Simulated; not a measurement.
# Ge: response to strain, part 2 of 2

Ge is deformed so: zz strain of +1 %. What stress and forces result, by LAPW, PAW and all-electron datasets made for the crystal?

DFT PBEsol; a Materials Project cell. «Crystal datasets» are all-electron PAW datasets made for this crystal. The steps go on from the part before.

## Step 5: All-electron PAW on datasets made for the crystal

input.yaml reads:

```yaml
crystal:
  lattice:
    - [3.9975858431, 0.0, 0.0]
    - [-1.9987929216, 3.462010894, 0.0]
    - [0.0, 0.0, 6.6653717295]
  atoms:
    - { symbol: Ge, position: [0.6666666667, 0.3333333333, 0.06290125] }
    - { symbol: Ge, position: [0.3333333333, 0.6666666667, 0.56290125] }
    - { symbol: Ge, position: [0.6666666667, 0.3333333333, 0.43709875] }
    - { symbol: Ge, position: [0.3333333333, 0.6666666667, 0.93709875] }
kpoints:
  mp_grid: { grid: [11, 11, 6] }
scf:
  occupations: { method: fermi_dirac, width: 0.05 }
hamiltonian:
  xc: pbesol
  pseudopotentials: { kind: all_electron, datasets: crystal }
output:
  forces: true
  stress: true
  eigenvalues: true
  efg: { contact_densities: true }
```

Run with:

```bash
$ dft run input.yaml --threads 1 --pin off --max-ram 6144MiB --backend cpu --events-out ev --progress --plain --runs-dir out
```

Output:

```text
hamiltonian.pseudopotentials.datasets: crystal makes datasets for this crystal and solves the spheres of its atoms anew in each pass: cutoff 140.0 eV, the density's 840.0 eV; for an error of 0.50 meV an atom under PBE, 2.0 meV for the cell; an energy difference from a run of another recipe may be off by several times the error for the cell, under r2SCAN by more, where some 0.1 meV an atom stays at smaller errors; Ge in spheres of 1.228 Å, 4 of its electrons in bands, 10 on its site; only band paths and densities of states list, in semicore columns, the levels of the semicore shells that are solved separately: 3d of Ge
band count auto-derived: 14 (N_el = 16.0; filled up to band 8; 12 by the electrons, moments and atoms)
Engine: dft
Pseudopotentials: kind: all_electron
Pseudopotential: Ge, paw, valence charge 14, recommended cutoff 140 eV (normal), Koelling and Harmon's equation, gaussian nucleus
Functional definition: PBEsol
  exchange = pbesol_x
  correlation = pbesol_c
Crystal: 4 atoms, lattice volume = 92.247 Å³
Basis set: ecut = 140 eV, 337 PW (Γ), exchange–correlation on 40×40×64 points (8 copies of the dense FFT grid, shifted against one another)
Bands: 14, of which v1, the nominal top of the filled ones, is band 8 counted from 1 (7 counted from 0)
Symmetry: 24 space group operations
Space group: P63/mmc (ITA 194), of the structure as read, at distance tolerance 4.5e-5 Å
k-points: 64 of 726
Non-local potential: Ge, projectors of the file, l = 0: 1, l = 1: 1
PAW form: soft (Blöchl's): semilocal exchange-correlation on the pseudo side does not see the compensation charge
PAW one-centre angular grid: Ge, 110 points (default); XC on its mesh's 1873 points in the sphere
Initial density: superposition of atomic densities (neutral atoms: chi_scale 0, normalization atom)
Initial wavefunctions: pseudopotential atomic-orbital guess
Functional: x = pbesol(κ = 0.804, μ = 0.12345679012345678), c = pbesol(β = 0.046)
iter 1 solved again at ethr=6.63e-3 eV; its pass at ethr=1.00e-1 eV (dr2=1.06e0 eV) is discarded
SCF iter   1: F=—  HF=-228299.460063 eV  |F-HF|=—  |Δ(HF+E_count)|=         —  Δρ=3.24e-2  dr2=9.11e-1  ethr=6.63e-3  ⟨swp⟩=3.2  Hψ=6219  notcnv=0
preconditioner: auto → Kerker (q_TF=auto, 2.037 Å⁻¹)  [metal: Δε(μ)=0.086 eV  Ē_g=8.963 eV  σ=0.050 eV  W_gap=0.40  n_scr=10 (ndim 8)  ℏωp=15.5 eV  f_vac=0.000  D(μ)=0.11/eV (n_scr^D=0)]
SCF iter   2: F=—  HF=-228299.372691 eV  |F-HF|=—  |Δ(HF+E_count)|=   8.74e-2  Δρ=1.98e-2  dr2=3.78e-1  ethr=5.70e-3  ⟨swp⟩=2.0  Hψ=1793  notcnv=0
iter 3 solved again at ethr=1.29e-4 eV; its pass at ethr=2.36e-3 eV (dr2=2.06e-2 eV) is discarded
SCF iter   3: F=—  HF=-228299.285171 eV  |F-HF|=—  |Δ(HF+E_count)|=   8.75e-2  Δρ=3.55e-3  dr2=2.07e-2  ethr=1.29e-4  ⟨swp⟩=2.5  Hψ=4012  notcnv=0  defer=17
SCF iter   4: F=—  HF=-228299.285953 eV  |F-HF|=—  |Δ(HF+E_count)|=   7.82e-4  Δρ=1.84e-3  dr2=6.41e-3  ethr=1.29e-4  ⟨swp⟩=2.1  Hψ=1471  notcnv=0  defer=3
SCF iter   5: F=—  HF=-228299.287881 eV  |F-HF|=—  |Δ(HF+E_count)|=   1.93e-3  Δρ=3.90e-4  dr2=2.41e-4  ethr=4.01e-5  ⟨swp⟩=2.1  Hψ=2374  notcnv=0  defer=2
SCF iter   6: F=—  HF=-228299.288146 eV  |F-HF|=—  |Δ(HF+E_count)|=   2.65e-4  Δρ=1.04e-4  dr2=1.05e-5  ethr=1.50e-6  ⟨swp⟩=3.1  Hψ=1710  notcnv=0
SCF iter   7: F=—  HF=-228299.288159 eV  |F-HF|=—  |Δ(HF+E_count)|=   1.24e-5  Δρ=2.72e-5  dr2=1.12e-6  ethr=6.57e-8  ⟨swp⟩=3.0  Hψ=1735  notcnv=0
SCF iter   8: F=—  HF=-228299.288160 eV  |F-HF|=—  |Δ(HF+E_count)|=   1.02e-6  Δρ=6.97e-6  dr2=7.35e-8  ethr=6.98e-9  ⟨swp⟩=3.0  Hψ=1633  notcnv=0
SCF iter   9: F=-228299.288160 eV  HF=-228299.288160 eV  |F-HF|=6.11e-10  |Δ(HF+E_count)|=   5.82e-9  Δρ=1.87e-6  dr2=4.61e-9  ethr=4.59e-10  ⟨swp⟩=3.0  Hψ=1685  notcnv=0
SCF 1 converged in 9 iterations: F = -228299.288120 eV  dr2 = 4.61e-9
  Residual-converged pass: ⟨swp⟩=3.1  Hψ=1681  notcnv=0  max |occ|·‖R‖ = 6.6e-6 eV (tolerance 6.7e-6 eV)  dr2=4.65e-9  dr2_onsite=5.01e-9  max |Δocc| = 7.8e-9
SCF converged after 9 iterations
Free energy (F): -228299.288120 eV
Harris-Foulkes:  -228299.288120 eV  (|F-HF|=6.11e-10)
Internal energy: -228299.286810 eV  (E = F + TS)
E sigma→0 (E₀):  -228299.287465 eV
Entropy (-TS):   -0.001310 eV (-0.327 meV/atom)
Past the cutoff: the bands carry plane waves up to 1.75 times it, of which those up to 1.5 times it add -0.000407 eV an atom, each by itself; the spheres take 0.000200 eV an atom off the energy for waves past 1.75 times it
By the cutoff:   a pressure is off by up to 0.006 GPa (1.2 times the spheres' own share and the shells' term, over an atom's volume, and 0.004 GPa: a bound that held against runs at twice the plane waves)
Past the cutoffs: a stress includes 0.0025 GPa for waves and charges beyond them, in addition to the slope of what the spheres take
In the spheres:  the bands' charges fall short by 1.2e-6 e at most (sound up to 1e-3), those of shells solved beside the bands by 3.7e-7 e (sound up to 5e-4)
Fermi energy:    9.657781 eV
--- Per-component energies (eV) ---
  The terms above E_closure are by the made datasets' own strengths, without shells solved beside the bands.
--- Forces (eV/Å), atoms counted from 1 ---
  atom   1  Ge    -0.00000000     0.00000000     0.08247122
  atom   2  Ge     0.00000000    -0.00000000     0.08247122
  atom   3  Ge    -0.00000000     0.00000000    -0.08247122
  atom   4  Ge     0.00000000    -0.00000000    -0.08247122
  max |Σ_I F_I| component: 1.85e-17 eV/Å
--- Stress (GPa, compression-positive) ---
       -0.112637      -0.000000       0.000000
       -0.000000      -0.112637       0.000000
        0.000000       0.000000      -1.871361
  P = ⅓ Tr σ = -0.6989 GPa (-6.989 kbar)
  It holds what live shells' own plane waves past their cutoff add
--- PAW observables at the nuclei: V_zz in 10²¹ V/m², potentials from the cell's mean, atoms counted from 1 ---
  atom   1  Ge V_zz =    +1.400827   η = 0.0000   by run symmetry: allowed
            electrostatic potential = -4319.437542 V   contact ρ = 209917.541325 e/Å³
  atom   2  Ge V_zz =    +1.400827   η = 0.0000   by run symmetry: allowed
            electrostatic potential = -4319.437542 V   contact ρ = 209917.541325 e/Å³
  atom   3  Ge V_zz =    +1.400827   η = 0.0000   by run symmetry: allowed
            electrostatic potential = -4319.437542 V   contact ρ = 209917.541325 e/Å³
  atom   4  Ge V_zz =    +1.400827   η = 0.0000   by run symmetry: allowed
            electrostatic potential = -4319.437542 V   contact ρ = 209917.541325 e/Å³
--- Band table (eV; the first three rows and the last of 64) ---
  k-point 0: bands = ["-3.0825", "-1.1264", "2.0797", "8.2212", "8.2212", "9.4689", "9.4694", "9.5609", "9.7527", "9.7527", "11.9315", "11.9315"]
  k-point 1: bands = ["-3.0013", "-1.3744", "2.4941", "7.8734", "8.2924", "8.2924", "9.5858", "9.5858", "9.6473", "10.7296", "12.1014", "12.1014"]
  k-point 2: bands = ["-2.7614", "-1.8792", "3.4937", "6.2856", "8.4999", "8.4999", "9.2166", "9.2166", "9.9020", "10.7575", "12.5011", "12.5011"]
  k-point 63: bands = ["-0.0479", "-0.0479", "1.5453", "1.5453", "5.4535", "5.4535", "7.5792", "7.5792", "10.7776", "10.7776", "13.7023", "13.7023"]
```

It took 9 s on 1 thread of Intel Xeon Platinum 8375C at 2.90GHz (Ice Lake), shared host; peak memory 0.55 GiB.

Read from it: pressure -0.70 GPa; largest force 0.082 eV/Å; Vzz Ge1 1.40 (η = 0.00) (10²¹ V/m²).

## Step 6: Stress and forces compared

Stress (GPa, compression positive):

| method | xx | yy | zz | yz | xz | xy |
| --- | --- | --- | --- | --- | --- | --- |
| LAPW | -0.11 | -0.11 | -1.87 | 0.00 | 0.00 | 0.00 |
| PAW | -0.11 | -0.11 | -1.87 | 0.00 | 0.00 | 0.00 |
| crystal datasets | -0.11 | -0.11 | -1.87 | 0.00 | 0.00 | 0.00 |

Forces (eV/Å):

| atom | LAPW x | LAPW y | LAPW z | PAW x | PAW y | PAW z | crystal datasets x | crystal datasets y | crystal datasets z |
| --- | --- | --- | --- | --- | --- | --- | --- | --- | --- |
| Ge1 | 0.000 | 0.000 | 0.082 | 0.000 | 0.000 | 0.083 | 0.000 | 0.000 | 0.082 |
| Ge2 | 0.000 | 0.000 | 0.082 | 0.000 | 0.000 | 0.083 | 0.000 | 0.000 | 0.082 |
| Ge3 | 0.000 | 0.000 | -0.082 | 0.000 | 0.000 | -0.083 | 0.000 | 0.000 | -0.082 |
| Ge4 | 0.000 | 0.000 | -0.082 | 0.000 | 0.000 | -0.083 | 0.000 | 0.000 | -0.082 |

| method | pressure (GPa) | largest force (eV/Å) | Vzz Ge1 (10²¹ V/m²) | SCF cycles, all passes |
| --- | --- | --- | --- | --- |
| LAPW | -0.70 | 0.082 | – | 10 |
| PAW | -0.70 | 0.083 | 1.40 | 8 |
| crystal datasets | -0.70 | 0.082 | 1.40 | 9 |

## Step 7: Outcome

This closing draws on all 2 parts.

```
                                 quantity                                              value
                                 pressure  LAPW -0.70, PAW -0.70, crystal datasets -0.70 GPa
largest shear or deviatoric stress (LAPW)                                           1.17 GPa
```

**Reading.** The largest part of the stress beyond the pressure is 1.17 GPa in size, in the zz component; the atoms are carried along and not relaxed. No run of the undeformed cell stands beside it, so the pressure holds what the given cell had before the change. PAW: stress within 0.01 GPa of LAPW, forces within 1 meV/Å. Crystal datasets: stress within 0.01 GPa of LAPW, forces within 1 meV/Å.
